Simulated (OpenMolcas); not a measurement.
# V³⁺ among point charges: CASSCF and CASPT2 levels and susceptibility, part 2 of 2

Aim: the splitting of the states of V³⁺ in the field of 4 point charges, its lowest levels with spin-orbit coupling and its magnetic susceptibility.

OpenMolcas 26.06; ANO-RCC-VDZP, DKH2, active space 2 electrons in 5 orbitals (3d), orbitals: per spin and parity. Surroundings: 4 point charges of -1.5 e arranged as a tetrahedron (Td), 2.04 Å from the ion.

## 6. CASPT2: IPEA 0.25, imaginary shift 0.1 (closed shells correlated: 3s 3p)

Contents of a.inp:

```
>>> COPY JOB001 $Project.JobIph
&CASPT2
Multistate=10 1 2 3 4 5 6 7 8 9 10
NoMult
Frozen=5
IPEA=0.25
Imaginary=0.1
MaxIter=60
WThr=0.0 0.3 0.05
PrWF=0.5
NoMix
>>> COPY JOB002 $Project.JobIph
&CASPT2
Multistate=15 1 2 3 4 5 6 7 8 9 10 11 12 13 14 15
NoMult
Frozen=5
IPEA=0.25
Imaginary=0.1
MaxIter=60
WThr=0.0 0.3 0.05
PrWF=0.5
NoMix
```

Command:

```
> OMP_NUM_THREADS=1 MOLCAS_MEM=1689 MOLCAS_PROJECT=a pymolcas a.inp > a.log
```

What it wrote:

```text
Orbital specifications:
      -----------------------

      Symmetry species                           1
                                                 a
      Frozen orbitals                            5
      Inactive orbitals                          4
      Active orbitals                            5
      Secondary orbitals                        20
      Deleted orbitals                           0
      Number of basis functions                 34
Type of calculation                        SS-CASPT2
      Fock operator                              state-specific
      IPEA shift                                 0.25
      Real shift                                 0.00
      Imaginary shift                            0.10
      The input orbitals will be transformed to quasi-canonical
Reference energy:        -951.0588850753
      E2 (Non-variational):      -0.2076102821
      Shift correction:          -0.0000755299
      E2 (Variational):          -0.2076858120
      Total energy:            -951.2665708873
      Residual norm:              0.0000001070
      Reference weight:           0.96343
      Contributions to the CASPT2 correlation energy
      Active & Virtual Only:         -0.0031781014
      One Inactive Excited:          -0.0702290510
      Two Inactive Excited:          -0.1342031297
Reference energy:        -951.0518759649
      E2 (Non-variational):      -0.2104378811
      Shift correction:          -0.0000854111
      E2 (Variational):          -0.2105232922
      Total energy:            -951.2623992571
      Residual norm:              0.0000009012
      Reference weight:           0.96201
      Contributions to the CASPT2 correlation energy
      Active & Virtual Only:         -0.0036055769
      One Inactive Excited:          -0.0716473024
      Two Inactive Excited:          -0.1351850018
::    CASPT2 Root  1     Total energy:   -951.26657089
::    CASPT2 Root  2     Total energy:   -951.26239926
::    CASPT2 Root  3     Total energy:   -951.26320100
::    CASPT2 Root  4     Total energy:   -951.26123150
::    CASPT2 Root  5     Total energy:   -951.25547848
::    CASPT2 Root  6     Total energy:   -951.25533434
::    CASPT2 Root  7     Total energy:   -951.25620748
::    CASPT2 Root  8     Total energy:   -951.19809871
::    CASPT2 Root  9     Total energy:   -951.19797369
::    CASPT2 Root 10     Total energy:   -951.19785427
Orbital specifications:
      -----------------------

      Symmetry species                           1
                                                 a
      Frozen orbitals                            5
      Inactive orbitals                          4
      Active orbitals                            5
      Secondary orbitals                        20
      Deleted orbitals                           0
      Number of basis functions                 34
Type of calculation                        SS-CASPT2
      Fock operator                              state-specific
      IPEA shift                                 0.25
      Real shift                                 0.00
      Imaginary shift                            0.10
      The input orbitals will be transformed to quasi-canonical
Reference energy:        -950.9926602253
      E2 (Non-variational):      -0.2215387354
      Shift correction:          -0.0001037764
      E2 (Variational):          -0.2216425118
      Total energy:            -951.2143027371
      Residual norm:              0.0000007012
      Reference weight:           0.95858
      Contributions to the CASPT2 correlation energy
      Active & Virtual Only:         -0.0084148186
      One Inactive Excited:          -0.0711421028
      Two Inactive Excited:          -0.1419818140
Reference energy:        -950.9926602253
      E2 (Non-variational):      -0.2214577202
      Shift correction:          -0.0001037020
      E2 (Variational):          -0.2215614222
      Total energy:            -951.2142216475
      Residual norm:              0.0000007091
      Reference weight:           0.95860
      Contributions to the CASPT2 correlation energy
      Active & Virtual Only:         -0.0084148718
      One Inactive Excited:          -0.0711414652
      Two Inactive Excited:          -0.1419013832
::    CASPT2 Root  1     Total energy:   -951.21430274
::    CASPT2 Root  2     Total energy:   -951.21422165
::    CASPT2 Root  3     Total energy:   -951.21004084
::    CASPT2 Root  4     Total energy:   -951.20999516
::    CASPT2 Root  5     Total energy:   -951.20968114
::    CASPT2 Root  6     Total energy:   -951.17777115
::    CASPT2 Root  7     Total energy:   -951.17526076
::    CASPT2 Root  8     Total energy:   -951.17519677
::    CASPT2 Root  9     Total energy:   -951.17245797
::    CASPT2 Root 10     Total energy:   -951.17206767
::    CASPT2 Root 11     Total energy:   -951.17209861
::    CASPT2 Root 12     Total energy:   -951.17003952
::    CASPT2 Root 13     Total energy:   -951.17017306
::    CASPT2 Root 14     Total energy:   -951.17036576
::    CASPT2 Root 15     Total energy:   -951.05944775
```

Time for this run: 1.9 s (1 thread of Arm Neoverse V2, shared host).

SS-CASPT2: lowest energy less the reference's lowest, -0.2077 hartree; reference weights 0.949 to 0.963.

Spin-free states, with their symmetry labels:

```csv
state,degeneracy,E (cm-1),free-ion L (%)
3A2,1,0,F (100)
3T2,3,942,F (100)
3T1,3,2392,F (100)
1E,2,11480,D (96)
1T2,3,12437,D (99)
3T1,3,15055,P (100)
1A1,1,19489,G (100)
1T1,3,20250,G (100)
1E,2,20738,G (96)
1T2,3,21153,G (99)
1A1,1,45458,S (100)
```

With spin-orbit coupling:

```
E (cm-1)  Degeneracy  Label  2S+1
       0           3     T2     3
     940           1     A2     3
     990           2      E     3
    1050           3     T2     3
    1070           3     T1     3
    2360           3     T2     3
    2420           2      E     3
    2680           3     T1     3
    2810           1     A1     3
   11570           2      E     1
   12510           3     T2     1
   14930           1     A1     3
   15050           3     T1     3
   15290           2      E     3
   15300           3     T2     3
   19590           1     A1     1
   20350           3     T1     1
   20840           2      E     1
   21260           3     T2     1
   45570           1     A1     1
```

Powder χT (cm³ K/mol): 0.31 at 2 K, 0.31 at 5 K, 0.32 at 10 K, 0.34 at 20 K, 0.39 at 50 K, 0.48 at 100 K, 0.58 at 150 K, 0.67 at 200 K, 0.76 at 250 K, 0.85 at 300 K.

## 7. The methods side by side

A. CASSCF
B. SS-CASPT2, IPEA 0.25, imaginary shift 0.1 (closed shells correlated: 3s 3p)

```csv
method,ground state,first state of that spin (cm-1),first gap with spin-orbit (cm-1),χT at 300 K
A,3A2,3T2 1538,1494.9,0.89
B,3A2,3T2 942.3,935.6,0.85
```

## 8. Outcome

The summary covers parts 1 to 2.

```
                                            quantity                                                                        value
                                              method  SS-CASPT2, IPEA 0.25, imaginary shift 0.1 (closed shells correlated: 3s 3p)
                              spin-free ground state                                              3A2, 1-fold in its orbital part
first state of the same spin within the active space                                                              3T2 at 942 cm⁻¹
                                        lowest level                                                                    3-fold T2
                                          next level                                                                   935.6 cm⁻¹
                                         χT at 300 K                                                               0.85 cm³ K/mol
                           effective moment at 300 K                                                                      2.61 μB
```

Cost by method:

```csv
method,time of its own steps,time with the reference
A. CASSCF,4.5 s,4.5 s
"B. SS-CASPT2, IPEA 0.25, imaginary shift 0.1, +3s 3p",1.9 s,6.4 s
```

Times are of one thread on a shared host.

What this shows: The spin-free ground state (3A2) comes to 100 % from free-ion F terms and keeps the highest spin of the shell. χT at 300 K is 0.85, against 1.00 cm³ K/mol for the spin alone, so spin-orbit coupling lowers it. CASPT2 does not keep the components of a term degenerate, and the means are used. The field of point charges can differ much from that of real complexes. This is an electrostatic model: the charges have no orbitals.
